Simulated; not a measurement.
# C₂H₇FGaN: a spread of methods and bases, part 2 of 2

Gaussian basis; the settings change from run to run. Earlier steps stand in the parts before.

## 6. BHLYP/aug-cc-pVDZ

Set apart from the defaults: atoms shaken by 0.15 Å, D3(BJ) dispersion, the search for lower states set to light.

Contents of in.yaml:

```yaml
crystal:
  periodic: [false, false, false]
  atoms:
    - {symbol: C, position_ang: [-1.304836, 0.211663, 0.737891]}
    - {symbol: N, position_ang: [-0.165125, -0.050261, 0.116004]}
    - {symbol: Ga, position_ang: [1.557017, 1.345734, 0.254108]}
    - {symbol: C, position_ang: [0.454458, -1.259223, -0.740410]}
    - {symbol: F, position_ang: [-0.333529, -1.041453, -2.065149]}
    - {symbol: H, position_ang: [-1.781050, -0.504769, 1.227006]}
    - {symbol: H, position_ang: [-1.281307, 1.192568, 1.324477]}
    - {symbol: H, position_ang: [-1.786641, 0.311452, -0.101499]}
    - {symbol: H, position_ang: [0.864226, 2.472983, 0.961144]}
    - {symbol: H, position_ang: [2.717406, 1.067403, -0.797434]}
    - {symbol: H, position_ang: [1.235427, -1.292855, -0.921055]}
    - {symbol: H, position_ang: [-0.251732, -2.147213, -0.390668]}
basis:
  gaussian: {orbitals: aug-cc-pVDZ}
hamiltonian: {xc: {name: BHLYP}, dispersion: d3bj}
scf: {lower_state_search: light}
output: {forces: true}
```

Launch:

```
dft run in.yaml --threads 4 --pin off --events-out ev --progress --plain --max-ram 10444MiB
```

What it wrote, cut to the lines that bear on the results:

```text
Functional definition: BHLYP
  name "BHLYP"
  cite "Becke, J. Chem. Phys. 98, 1372 (1993) doi:10.1063/1.464304"
  cite "Becke, Phys. Rev. A 38, 3098 (1988) doi:10.1103/PhysRevA.38.3098"
  cite "Lee, Yang & Parr, Phys. Rev. B 37, 785 (1988) doi:10.1103/PhysRevB.37.785"
[...]
1910 factors; integrals over basis functions are off by at most 4.2e-4 eV
[...]
mean field -58761.41772578 eV, -2159.4422715030 hartree, gradient 3.3e-5 eV, S^2 0.000000; 0 other end points of the search recorded, 0 dependent functions left out
[...]
reference -58761.41798727 eV, -2159.4422811125 hartree; 33, 33 occupied and 158, 158 virtual orbitals, 1910 factors
Total energy: -58761.72207639 eV, -2159.4534561814 hartree
Atom 0 at    -1.304836     0.211663     0.737891 Å, force     0.059574     3.514692     2.448330 eV/Å
Atom 1 at    -0.165125    -0.050261     0.116004 Å, force    14.809945    -1.279677    -3.360135 eV/Å
Atom 2 at     1.557017     1.345734     0.254108 Å, force    -2.673906    -2.481977    -1.226799 eV/Å
Atom 3 at     0.454458    -1.259223    -0.740410 Å, force   -34.081155     2.613082     7.272966 eV/Å
Atom 4 at    -0.333529    -1.041453    -2.065149 Å, force     1.964278    -0.492211     1.203847 eV/Å
Atom 5 at    -1.781050    -0.504769     1.227006 Å, force    -1.828951    -3.642317     3.116172 eV/Å
Atom 6 at    -1.281307     1.192568     1.324477 Å, force     0.007129    -1.399446    -0.728145 eV/Å
Atom 7 at    -1.786641     0.311452    -0.101499 Å, force    -5.284203     1.725955    -4.175786 eV/Å
Atom 8 at     0.864226     2.472983     0.961144 Å, force     0.088193     0.852401     0.643025 eV/Å
Atom 9 at     2.717406     1.067403    -0.797434 Å, force    -0.322456     0.000437     0.651158 eV/Å
Atom 10 at     1.235427    -1.292855    -0.921055 Å, force    24.340461    -0.631886    -5.144230 eV/Å
Atom 11 at    -0.251732    -2.147213    -0.390668 Å, force     2.921092     1.220947    -0.700401 eV/Å
Dipole moment:     0.515839     0.151917     0.565655 e Å
```

It took 4.4 s on 4 threads of Intel Xeon Platinum 8488C, shared host; peak memory 0.68 GiB.

Largest force 34.946 eV/Å, dipole 3.75 D.

## 7. B97/6-31G

Set apart from the defaults: finite nuclei, high accuracy.

Contents of in.yaml:

```yaml
crystal:
  periodic: [false, false, false]
  atoms:
    - {symbol: C, position_ang: [-1.240203, 0.149640, 0.672271]}
    - {symbol: N, position_ang: [0.070323, 0.009396, 0.069386]}
    - {symbol: Ga, position_ang: [1.354263, 1.318414, 0.120640]}
    - {symbol: C, position_ang: [0.240687, -1.159040, -0.688870]}
    - {symbol: F, position_ang: [-0.476064, -1.110504, -1.894595]}
    - {symbol: H, position_ang: [-1.464480, -0.704468, 1.324176]}
    - {symbol: H, position_ang: [-1.281006, 1.055205, 1.279519]}
    - {symbol: H, position_ang: [-2.030843, 0.212587, -0.082517]}
    - {symbol: H, position_ang: [0.999053, 2.588313, 0.952984]}
    - {symbol: H, position_ang: [2.678995, 0.984726, -0.630560]}
    - {symbol: H, position_ang: [1.290383, -1.299284, -0.957742]}
    - {symbol: H, position_ang: [-0.141107, -2.044996, -0.164692]}
basis:
  gaussian: {orbitals: 6-31G, nuclear_model: gaussian}
hamiltonian: {xc: {name: B97}}
accuracy: high
output: {forces: true}
```

Same command.

What it wrote, cut to the lines that bear on the results:

```text
Functional definition: B97
  name "B97"
  cite "Becke, J. Chem. Phys. 107, 8554 (1997) doi:10.1063/1.475007"
[...]
      + integral(e_c_pw_opposite_spin*poly(b97_u_opposite, cos0, cos1, cos2))
1881 factors; integrals over basis functions are off by at most 7.5e-9 eV
[...]
mean field -58757.15372870 eV, -2159.2855725006 hartree, gradient 1.7e-8 eV, S^2 0.000000; 0 other end points of the search recorded, 0 dependent functions left out
[...]
reference -58757.15373157 eV, -2159.2855726059 hartree; 33, 33 occupied and 46, 46 virtual orbitals, 1881 factors
Total energy: -58757.15373157 eV, -2159.2855726059 hartree
Atom 0 at    -1.240203     0.149640     0.672271 Å, force    -0.553520     0.175606     0.320938 eV/Å
Atom 1 at     0.070323     0.009396     0.069386 Å, force     0.666253     0.668067     0.259320 eV/Å
Atom 2 at     1.354263     1.318414     0.120640 Å, force    -0.123617    -0.065747    -0.006129 eV/Å
Atom 3 at     0.240687    -1.159040    -0.688870 Å, force     0.956829    -0.750536     0.783000 eV/Å
Atom 4 at    -0.476064    -1.110504    -1.894595 Å, force    -0.989022     0.065365    -1.658283 eV/Å
Atom 5 at    -1.464480    -0.704468     1.324176 Å, force    -0.050706    -0.124683     0.102096 eV/Å
Atom 6 at    -1.281006     1.055205     1.279519 Å, force    -0.020862     0.119502     0.088640 eV/Å
Atom 7 at    -2.030843     0.212587    -0.082517 Å, force    -0.105387    -0.002952    -0.119418 eV/Å
Atom 8 at     0.999053     2.588313     0.952984 Å, force    -0.005265     0.057279     0.037132 eV/Å
Atom 9 at     2.678995     0.984726    -0.630560 Å, force     0.062812    -0.019217    -0.032041 eV/Å
Atom 10 at     1.290383    -1.299284    -0.957742 Å, force     0.129934    -0.023090     0.087658 eV/Å
Atom 11 at    -0.141107    -2.044996    -0.164692 Å, force     0.032552    -0.099594     0.137088 eV/Å
Dipole moment:     0.072794     0.019555     0.385886 e Å
```

It took 9 s on 4 threads of Intel Xeon Platinum 8488C, shared host; peak memory 0.58 GiB.

Largest force 1.932 eV/Å, dipole 1.89 D.

## 8. r2SCAN50/STO-3G

Set apart from the defaults: atoms shaken by 0.15 Å, D3(BJ) with three-body dispersion, the search for lower states set to light.

Contents of in.yaml:

```yaml
crystal:
  periodic: [false, false, false]
  atoms:
    - {symbol: C, position_ang: [-1.277017, 0.068400, 0.491573]}
    - {symbol: N, position_ang: [0.135721, -0.037604, 0.112918]}
    - {symbol: Ga, position_ang: [1.392928, 1.522419, 0.004920]}
    - {symbol: C, position_ang: [0.429263, -0.991789, -0.592936]}
    - {symbol: F, position_ang: [-0.382659, -1.174496, -1.950839]}
    - {symbol: H, position_ang: [-1.280842, -1.030716, 1.519831]}
    - {symbol: H, position_ang: [-1.112532, 1.019196, 1.300020]}
    - {symbol: H, position_ang: [-2.075140, 0.194216, 0.062586]}
    - {symbol: H, position_ang: [0.877951, 2.606733, 0.862179]}
    - {symbol: H, position_ang: [2.774063, 0.929580, -0.598652]}
    - {symbol: H, position_ang: [1.299043, -1.317377, -0.687587]}
    - {symbol: H, position_ang: [-0.213613, -1.827532, -0.174415]}
basis:
  gaussian: {orbitals: STO-3G}
hamiltonian: {xc: {name: r2SCAN50}, dispersion: d3bjatm}
scf: {lower_state_search: light}
output: {forces: true}
```

Same command.

What it wrote, cut to the lines that bear on the results:

```text
Functional definition: r2SCAN50
  name "r2SCAN50"
  cite "Bursch, Neugebauer, Ehlert & Grimme, J. Chem. Phys. 156, 134105 (2022) doi:10.1063/5.0086040"
  cite "Furness, Kaplan, Ning, Perdew & Sun, J. Phys. Chem. Lett. 11, 8208 (2020) doi:10.1021/acs.jpclett.0c02405"
  cite "Furness, Kaplan, Ning, Perdew & Sun, J. Phys. Chem. Lett. 11, 9248 (2020) doi:10.1021/acs.jpclett.0c03077"
  parent r2scan
[...]
569 factors; integrals over basis functions are off by at most 4.9e-5 eV
[...]
mean field -58063.93013206 eV, -2133.8100752079 hartree, gradient 2.5e-5 eV, S^2 0.000000; 0 other end points of the search recorded, 0 dependent functions left out
[...]
reference -58063.93013593 eV, -2133.8100753501 hartree; 33, 33 occupied and 12, 12 virtual orbitals, 569 factors
Total energy: -58064.01828566 eV, -2133.8133147929 hartree
[...]
Atom 2 at     1.392928     1.522419     0.004920 Å, force    -0.478689    -1.633747     0.639750 eV/Å
Atom 3 at     0.429263    -0.991789    -0.592936 Å, force   -12.401851   -13.526691    -9.806750 eV/Å
Atom 4 at    -0.382659    -1.174496    -1.950839 Å, force     3.020695     1.636303     2.671469 eV/Å
Atom 5 at    -1.280842    -1.030716     1.519831 Å, force    -1.039205     4.574504    -5.017403 eV/Å
Atom 6 at    -1.112532     1.019196     1.300020 Å, force    -1.882022    -3.355715    -3.042011 eV/Å
Atom 7 at    -2.075140     0.194216     0.062586 Å, force   -10.414613     0.964804    -7.496412 eV/Å
Atom 8 at     0.877951     2.606733     0.862179 Å, force     0.712212    -2.339439    -1.558124 eV/Å
Atom 9 at     2.774063     0.929580    -0.598652 Å, force    -3.316178     0.911090     1.366365 eV/Å
Atom 10 at     1.299043    -1.317377    -0.687587 Å, force    10.343666    -2.762863    -1.550871 eV/Å
Atom 11 at    -0.213613    -1.827532    -0.174415 Å, force     1.611389    -0.537959     0.156761 eV/Å
Dipole moment:     0.109173     0.208182     0.305664 e Å
```

Run time: 1.4 s. Hardware: 4 threads of Intel Xeon Platinum 8488C, shared host; peak memory 0.56 GiB.

Largest force 23.020 eV/Å, dipole 1.85 D.

## 9. r2SCAN50/STO-3G

Options: the search for lower states set to light.

Contents of in.yaml:

```yaml
crystal:
  periodic: [false, false, false]
  atoms:
    - {symbol: C, position_ang: [-1.240203, 0.149640, 0.672271]}
    - {symbol: N, position_ang: [0.070323, 0.009396, 0.069386]}
    - {symbol: Ga, position_ang: [1.354263, 1.318414, 0.120640]}
    - {symbol: C, position_ang: [0.240687, -1.159040, -0.688870]}
    - {symbol: F, position_ang: [-0.476064, -1.110504, -1.894595]}
    - {symbol: H, position_ang: [-1.464480, -0.704468, 1.324176]}
    - {symbol: H, position_ang: [-1.281006, 1.055205, 1.279519]}
    - {symbol: H, position_ang: [-2.030843, 0.212587, -0.082517]}
    - {symbol: H, position_ang: [0.999053, 2.588313, 0.952984]}
    - {symbol: H, position_ang: [2.678995, 0.984726, -0.630560]}
    - {symbol: H, position_ang: [1.290383, -1.299284, -0.957742]}
    - {symbol: H, position_ang: [-0.141107, -2.044996, -0.164692]}
basis:
  gaussian: {orbitals: STO-3G}
hamiltonian: {xc: {name: r2SCAN50}}
scf: {lower_state_search: light}
```

The command is unchanged.

What it wrote, cut to the lines that bear on the results:

```text
Functional definition: r2SCAN50
  name "r2SCAN50"
  cite "Bursch, Neugebauer, Ehlert & Grimme, J. Chem. Phys. 156, 134105 (2022) doi:10.1063/5.0086040"
  cite "Furness, Kaplan, Ning, Perdew & Sun, J. Phys. Chem. Lett. 11, 8208 (2020) doi:10.1021/acs.jpclett.0c02405"
  cite "Furness, Kaplan, Ning, Perdew & Sun, J. Phys. Chem. Lett. 11, 9248 (2020) doi:10.1021/acs.jpclett.0c03077"
  parent r2scan
[...]
571 factors; integrals over basis functions are off by at most 4.2e-5 eV
[...]
mean field -58072.52027879 eV, -2134.1257572774 hartree, gradient 5.4e-5 eV, S^2 0.000000; 2 other end points of the search recorded, 0 dependent functions left out
reference -58072.52028264 eV, -2134.1257574191 hartree; 33, 33 occupied and 12, 12 virtual orbitals, 571 factors
Total energy: -58072.52028264 eV, -2134.1257574191 hartree
```

It took 1.2 s on 4 threads of Intel Xeon Platinum 8488C, shared host; peak memory 0.56 GiB.

## 10. B2GP-PLYP/def2-TZVPD

in.yaml, as its differences from that of step 9:

```diff
@@ -16,4 +16,3 @@
 basis:
-  gaussian: {orbitals: STO-3G}
-hamiltonian: {xc: {name: r2SCAN50}}
-scf: {lower_state_search: light}
+  gaussian: {orbitals: def2-TZVPD}
+hamiltonian: {xc: {name: B2GP-PLYP}}
```

Launched as before.

What it wrote, cut to the lines that bear on the results:

```text
Functional definition: B2GP-PLYP
  name "B2GP-PLYP"
  cite "Karton, Tarnopolsky, Lamère, Schatz & Martin, J. Phys. Chem. A 112, 12868 (2008) doi:10.1021/jp801805p"
  cite "Becke, Phys. Rev. A 38, 3098 (1988) doi:10.1103/PhysRevA.38.3098"
  cite "Lee, Yang & Parr, Phys. Rev. B 37, 785 (1988) doi:10.1103/PhysRevB.37.785"
[...]
1851 factors; integrals over basis functions are off by at most 8.3e-4 eV
[...]
mean field -58744.40705362 eV, -2158.8171408312 hartree, gradient 1.5e-6 eV, S^2 0.000000; 0 other end points of the search recorded, 0 dependent functions left out
13 core orbitals not correlated: weight in the atoms' cores, before any rotation towards them, 1.000 or more for the frozen orbitals, at most 0.000 for the correlated occupied ones
reference -58744.40720457 eV, -2158.8171463787 hartree; 20, 20 occupied and 235, 235 virtual orbitals, 1851 factors
second order -32.30026116 eV of doubles, -0.00000000 eV of singles
Total energy: -58756.03529859 eV, -2159.2444709521 hartree
```

Run time: 7 s. Hardware: 4 threads of Intel Xeon Platinum 8488C, shared host; peak memory 0.99 GiB.

## 11. The runs in one table

```csv
level,charge,multiplicity,geometry,functions,energy (eV),time
wB97/def2-TZVPD,0,1,scaled,268,-58778.087,7.5 s
PBE0/def2-TZVP,1,2,"shaken, point charge",214,-58746.928,9 s
revPBE0/def2-TZVPP,0,1,shaken,270,-58768.438,3.9 s
rPW86-PBE/def2-mTZVP,0,1,relaxed,133,-58809.382,1.2 s
BHLYP/aug-cc-pVDZ,0,1,shaken,191,-58761.722,4.4 s
B97/6-31G,0,1,relaxed,79,-58757.154,9 s
r2SCAN50/STO-3G,0,1,shaken,45,-58064.018,1.4 s
r2SCAN50/STO-3G,0,1,relaxed,45,-58072.520,1.2 s
B2GP-PLYP/def2-TZVPD,0,1,relaxed,268,-58756.035,7 s
```

## 12. What came out

The summary covers parts 1 to 2.

```
                                         quantity                        value
                                             runs                            9
                                         quickest  rPW86-PBE/def2-mTZVP, 1.2 s
                                          slowest          PBE0/def2-TZVP, 9 s
spread of total energies, same state and geometry                     736.9 eV
```

**Reading.** PBE0/def2-TZVP took 7 times as long as rPW86-PBE/def2-mTZVP. The jobs differ in tasks and options as well as level. Total energies at one charge and spin differ by 737 eV between levels, so only differences within one level mean anything. At the PBE0-D4/def2-TZVP geometry and in the same state, the sound runs without point charges leave forces up to 1.93 eV/Å (B97/6-31G), against 34.9 eV/Å where the atoms were moved.
